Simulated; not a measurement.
# C4HF5: a spread of methods and bases

How do the results and run time of C4HF5 respond when the settings are drawn wide?

Method: the settings change from run to run; program: unnamed code, Gaussian basis.

### 1 The molecule

An earlier PBE0-D4 in a triple-zeta def2 set relaxation fixed the geometry.

10 atoms, charge 0, spin multiplicity 1.

Atoms are counted from 1 here; the program's logs count them from 0.

Bond lengths: F1–C2 1.327 Å, C2–C3 1.327 Å, C2–H10 1.082 Å, C3–F4 1.341 Å, C3–C5 1.447 Å, C5–F6 1.339 Å, C5–C7 1.329 Å, C7–F8 1.305 Å, C7–F9 1.304 Å. Angles: F1–C2–C3 121.6°, F1–C2–H10 114.9°, C3–C2–H10 123.5°, C2–C3–F4 118.1°, C2–C3–C5 127.4°, F4–C3–C5 114.6°, C3–C5–F6 116.3°, C3–C5–C7 125.3°, F6–C5–C7 118.4°, C5–C7–F8 124.2°, C5–C7–F9 123.7°, F8–C7–F9 112.1°.

### 2 wPBEh/pcseg-2

This run has charge -1, multiplicity 2, atoms shaken by 0.15 Å, the search for lower states set to off.

File in.yaml:

```yaml
crystal:
  periodic: [false, false, false]
  atoms:
    - {symbol: F, position_ang: [0.531686, 2.030890, 0.353037]}
    - {symbol: C, position_ang: [-0.037510, 1.555023, -0.442457]}
    - {symbol: C, position_ang: [-0.554778, 0.446882, -0.715068]}
    - {symbol: F, position_ang: [-1.002275, -0.157171, -1.810821]}
    - {symbol: C, position_ang: [-0.259605, -0.704549, 0.266218]}
    - {symbol: F, position_ang: [-1.403638, -1.656787, 0.665456]}
    - {symbol: C, position_ang: [0.852832, -0.696659, 0.800119]}
    - {symbol: F, position_ang: [2.180857, -0.293635, 0.672067]}
    - {symbol: F, position_ang: [0.761912, -2.016854, 1.935820]}
    - {symbol: H, position_ang: [-0.391731, 2.361537, -1.458760]}
basis:
  gaussian: {orbitals: pcseg-2}
total_charge: -1
magnetization: {spin_polarized: true, initial_magnetization: 1}
hamiltonian: {xc: {name: wPBEh}}
scf: {lower_state_search: off}
```

Launch:

```bash
> dft run in.yaml --threads 4 --pin off --events-out ev --progress --plain --max-ram 11315MiB
```

What it wrote:

```text
Functional definition: wPBEh
  name "wPBEh"
  cite "Heyd, Scuseria & Ernzerhof, J. Chem. Phys. 118, 8207 (2003) doi:10.1063/1.1564060"
  cite "Krukau, Vydrov, Izmaylov & Scuseria, J. Chem. Phys. 125, 224106 (2006) doi:10.1063/1.2404663"
  cite "Heyd & Scuseria, J. Chem. Phys. 120, 7274 (2004) doi:10.1063/1.1668634"
  cite "Ernzerhof & Perdew, J. Chem. Phys. 109, 3313 (1998) doi:10.1063/1.476928"
  cite "Perdew, Burke & Ernzerhof, Phys. Rev. Lett. 77, 3865 (1996) doi:10.1103/PhysRevLett.77.3865"
  parent pbe
  parameter a = 0.25
  parameter omega = 0.11/bohr
  exchange = wpbe_x - a*pbe_x_sr(omega) + a*exact_x_sr(omega)
  correlation = pbe_c
these checks for a lower state are left out or cut short: stability, starts, cluster_reference, orbital_swaps, neighbouring_geometries, increment
1467 factors; their error is unknown
106 factors; integrals over basis functions are off by at most 2.6e-7 eV
mean field evaluation 1: about -17726.5792 eV, gradient 3.3e1 eV
mean field evaluation 2: about -17716.4517 eV, gradient 5.6e1 eV
mean field evaluation 4: about -17730.6655 eV, gradient 7.1e0 eV
mean field evaluation 8: about -17730.8877 eV, gradient 2.0e-1 eV
mean field evaluation 16: about -17730.9080 eV, gradient 4.3e-3 eV
mean field -17730.90799142 eV, -651.5988502435 hartree, gradient 9.6e-6 eV, S^2 0.756790; 0 other end points of the search recorded, 0 dependent functions left out
reference -17730.90803390 eV, -651.5988518048 hartree; 36, 35 occupied and 248, 249 virtual orbitals, 1467 factors
Total energy: -17730.90803390 eV, -651.5988518048 hartree
Checks for a lower state left out: stability, starts, cluster_reference, orbital_swaps, neighbouring_geometries, increment
```

Run time: 9 s. Hardware: 4 threads of Arm Neoverse V1, shared host; peak memory 1.1 GiB.

⟨S²⟩ 0.757.

### 3 B3LYP/def2-SVPD

Options: atoms shaken by 0.08 Å.

File in.yaml:

```yaml
crystal:
  periodic: [false, false, false]
  atoms:
    - {symbol: F, position_ang: [0.359632, 2.034719, 0.534195]}
    - {symbol: C, position_ang: [-0.086709, 1.442137, -0.621156]}
    - {symbol: C, position_ang: [-0.560422, 0.194793, -0.590038]}
    - {symbol: F, position_ang: [-1.132113, -0.276530, -1.852054]}
    - {symbol: C, position_ang: [-0.262520, -0.713397, 0.273578]}
    - {symbol: F, position_ang: [-1.440676, -1.663016, 0.481297]}
    - {symbol: C, position_ang: [0.737617, -0.738402, 0.954397]}
    - {symbol: F, position_ang: [1.964457, -0.507633, 0.750938]}
    - {symbol: F, position_ang: [1.108888, -1.906389, 1.835144]}
    - {symbol: H, position_ang: [-0.494300, 1.983221, -1.418167]}
basis:
  gaussian: {orbitals: def2-SVPD}
hamiltonian: {xc: {name: B3LYP}}
output: {forces: true}
```

Same command.

What it wrote, shortened:

```text
Functional definition: B3LYP
  name "B3LYP"
  cite "Stephens, Devlin, Chabalowski & Frisch, J. Phys. Chem. 98, 11623 (1994) doi:10.1021/j100096a001"
  cite "Becke, Phys. Rev. A 38, 3098 (1988) doi:10.1103/PhysRevA.38.3098"
  cite "Lee, Yang & Parr, Phys. Rev. B 37, 785 (1988) doi:10.1103/PhysRevB.37.785"
  cite "Vosko, Wilk & Nusair, Can. J. Phys. 58, 1200 (1980) doi:10.1139/p80-159"
[...]
1665 factors; their error is unknown
[...]
mean field -17729.66231065 eV, -651.5530723196 hartree, gradient 3.9e-5 eV, S^2 0.000000; 0 other end points of the search recorded, 0 dependent functions left out
[...]
reference -17729.66262203 eV, -651.5530837625 hartree; 35, 35 occupied and 168, 168 virtual orbitals, 1665 factors
Total energy: -17729.66262203 eV, -651.5530837625 hartree
Atom 0 at     0.359632     2.034719     0.534195 Å, force    -0.260387    -0.418762    -1.761115 eV/Å
Atom 1 at    -0.086709     1.442137    -0.621156 Å, force    -0.960099     0.005812     2.421594 eV/Å
Atom 2 at    -0.560422     0.194793    -0.590038 Å, force    -1.502167     3.869115    -7.892925 eV/Å
Atom 3 at    -1.132113    -0.276530    -1.852054 Å, force     0.971048     1.047108     2.545664 eV/Å
Atom 4 at    -0.262520    -0.713397     0.273578 Å, force   -10.743350    -6.466729    -0.031746 eV/Å
Atom 5 at    -1.440676    -1.663016     0.481297 Å, force     3.066543     2.017245     0.073722 eV/Å
Atom 6 at     0.737617    -0.738402     0.954397 Å, force    10.576370    -7.594651     8.295480 eV/Å
Atom 7 at     1.964457    -0.507633     0.750938 Å, force     2.009659     4.118971    -2.093924 eV/Å
Atom 8 at     1.108888    -1.906389     1.835144 Å, force    -3.443012     1.437284    -0.257721 eV/Å
Atom 9 at    -0.494300     1.983221    -1.418167 Å, force     0.285395     1.984604    -1.299029 eV/Å
Dipole moment:     0.085939     0.642674    -0.264822 e Å
```

Wall time 5.5 s (4 threads of Arm Neoverse V1, shared host); peak memory 0.66 GiB.

Largest force 15.439 eV/Å, dipole 3.36 D.

### 4 BHLYP/aug-cc-pVDZ

File in.yaml:

```yaml
crystal:
  periodic: [false, false, false]
  atoms:
    - {symbol: F, position_ang: [0.388236, 1.998672, 0.420976]}
    - {symbol: C, position_ang: [-0.216573, 1.495195, -0.647950]}
    - {symbol: C, position_ang: [-0.565953, 0.216497, -0.711126]}
    - {symbol: F, position_ang: [-1.226017, -0.203957, -1.800337]}
    - {symbol: C, position_ang: [-0.324201, -0.810209, 0.280063]}
    - {symbol: F, position_ang: [-1.368015, -1.586527, 0.595422]}
    - {symbol: C, position_ang: [0.838170, -1.037665, 0.882817]}
    - {symbol: F, position_ang: [1.937668, -0.384713, 0.624370]}
    - {symbol: F, position_ang: [1.009966, -1.941624, 1.807020]}
    - {symbol: H, position_ang: [-0.390081, 2.203033, -1.448354]}
basis:
  gaussian: {orbitals: aug-cc-pVDZ}
hamiltonian: {xc: {name: BHLYP}}
```

Launched as before.

What it wrote:

```text
Functional definition: BHLYP
  name "BHLYP"
  cite "Becke, J. Chem. Phys. 98, 1372 (1993) doi:10.1063/1.464304"
  cite "Becke, Phys. Rev. A 38, 3098 (1988) doi:10.1103/PhysRevA.38.3098"
  cite "Lee, Yang & Parr, Phys. Rev. B 37, 785 (1988) doi:10.1103/PhysRevB.37.785"
  parameter a = 0.5
  exchange = (1 - a)*b88_x + a*exact_x
  correlation = lyp_c
2041 factors; their error is unknown
mean field evaluation 1: about -17737.5025 eV, gradient 3.9e1 eV
mean field evaluation 2: about -17738.5128 eV, gradient 3.3e1 eV
mean field evaluation 4: about -17740.4004 eV, gradient 1.8e0 eV
mean field evaluation 8: about -17740.4058 eV, gradient 4.0e-2 eV
mean field evaluation 16: about -17740.6378 eV, gradient 2.0e-4 eV
mean field -17740.63777776 eV, -651.9564132966 hartree, gradient 5.9e-5 eV, S^2 0.000000; 0 other end points of the search recorded, 0 dependent functions left out
reference -17740.63799830 eV, -651.9564214011 hartree; 35, 35 occupied and 181, 181 virtual orbitals, 2041 factors
Total energy: -17740.63799830 eV, -651.9564214011 hartree
```

It took 4.3 s on 4 threads of Arm Neoverse V1, shared host; peak memory 0.56 GiB.

### 5 PBE/x2c-TZVPPall

Set apart from the defaults: high accuracy.

Edit in.yaml of step 4 so:

```diff
@@ -14,3 +14,5 @@
 basis:
-  gaussian: {orbitals: aug-cc-pVDZ}
-hamiltonian: {xc: {name: BHLYP}}
+  gaussian: {orbitals: x2c-TZVPPall}
+hamiltonian: {xc: {name: PBE}}
+accuracy: high
+output: {forces: true}
```

Same command.

What it wrote, shortened:

```text
Functional definition: PBE
  name "PBE"
  cite "Perdew, Burke & Ernzerhof, Phys. Rev. Lett. 77, 3865 (1996) doi:10.1103/PhysRevLett.77.3865"
  parent pbe
[...]
5129 factors; integrals over basis functions are off by at most 3.5e-8 eV
[...]
mean field -17749.81797251 eV, -652.2937792309 hartree, gradient 3.3e-8 eV, S^2 0.000000; 0 other end points of the search recorded, 0 dependent functions left out
[...]
reference -17749.81797564 eV, -652.2937793461 hartree; 35, 35 occupied and 258, 258 virtual orbitals, 5129 factors
Total energy: -17749.81797564 eV, -652.2937793461 hartree
Relativity: scalar
Atom 0 at     0.388236     1.998672     0.420976 Å, force     0.347227     0.348904     0.619370 eV/Å
Atom 1 at    -0.216573     1.495195    -0.647950 Å, force    -0.078252     0.358076    -0.363175 eV/Å
Atom 2 at    -0.565953     0.216497    -0.711126 Å, force     0.121526    -0.419168     0.424680 eV/Å
Atom 3 at    -1.226017    -0.203957    -1.800337 Å, force    -0.426117    -0.251281    -0.671779 eV/Å
Atom 4 at    -0.324201    -0.810209     0.280063 Å, force    -0.121940     0.466653    -0.441785 eV/Å
Atom 5 at    -1.368015    -1.586527     0.595422 Å, force    -0.655824    -0.495626     0.188591 eV/Å
Atom 6 at     0.838170    -1.037665     0.882817 Å, force    -0.047100     0.009762    -0.046694 eV/Å
Atom 7 at     1.937668    -0.384713     0.624370 Å, force     0.793068     0.474053    -0.200810 eV/Å
Atom 8 at     1.009966    -1.941624     1.807020 Å, force     0.097531    -0.664853     0.684845 eV/Å
Atom 9 at    -0.390081     2.203033    -1.448354 Å, force    -0.030120     0.173479    -0.193244 eV/Å
Dipole moment:     0.105493     0.196336    -0.096883 e Å
```

It took 27 s on 4 threads of Arm Neoverse V1, shared host; peak memory 2.3 GiB.

Largest force 0.959 eV/Å, dipole 1.17 D.

### 6 B2PLYP/def2-SVPD

Options: coordinates scaled by 1.25.

File in.yaml:

```yaml
crystal:
  periodic: [false, false, false]
  atoms:
    - {symbol: F, position_ang: [0.485295, 2.498340, 0.526220]}
    - {symbol: C, position_ang: [-0.270716, 1.868993, -0.809938]}
    - {symbol: C, position_ang: [-0.707441, 0.270621, -0.888907]}
    - {symbol: F, position_ang: [-1.532521, -0.254946, -2.250422]}
    - {symbol: C, position_ang: [-0.405251, -1.012762, 0.350079]}
    - {symbol: F, position_ang: [-1.710019, -1.983159, 0.744277]}
    - {symbol: C, position_ang: [1.047712, -1.297081, 1.103521]}
    - {symbol: F, position_ang: [2.422085, -0.480891, 0.780463]}
    - {symbol: F, position_ang: [1.262458, -2.427030, 2.258775]}
    - {symbol: H, position_ang: [-0.487601, 2.753791, -1.810443]}
basis:
  gaussian: {orbitals: def2-SVPD}
hamiltonian: {xc: {name: B2PLYP}}
```

The command is unchanged.

What it wrote, shortened:

```text
Functional definition: B2PLYP
  name "B2PLYP"
  cite "Grimme, J. Chem. Phys. 124, 034108 (2006) doi:10.1063/1.2148954"
  cite "Becke, Phys. Rev. A 38, 3098 (1988) doi:10.1103/PhysRevA.38.3098"
  cite "Lee, Yang & Parr, Phys. Rev. B 37, 785 (1988) doi:10.1103/PhysRevB.37.785"
[...]
1994 factors; integrals over basis functions are off by at most 1.1e-3 eV
[...]
mean field -17691.32261903 eV, -650.1441146404 hartree, gradient 2.2e-6 eV, S^2 0.000000; 0 other end points of the search recorded, 0 dependent functions left out; unrestricted orbitals would lower it
9 core orbitals not correlated: weight in the atoms' cores, before any rotation towards them, 1.000 or more for the frozen orbitals, at most 0.000 for the correlated occupied ones
reference -17691.32284346 eV, -650.1441228877 hartree; 26, 26 occupied and 168, 168 virtual orbitals, 1994 factors
second order -57.43503726 eV of doubles, -0.00000000 eV of singles
Total energy: -17706.83030352 eV, -650.7140115336 hartree
```

Run time: 7 s. Hardware: 4 threads of Arm Neoverse V1, shared host; peak memory 0.68 GiB.

(Continued in part 2 of 2.)
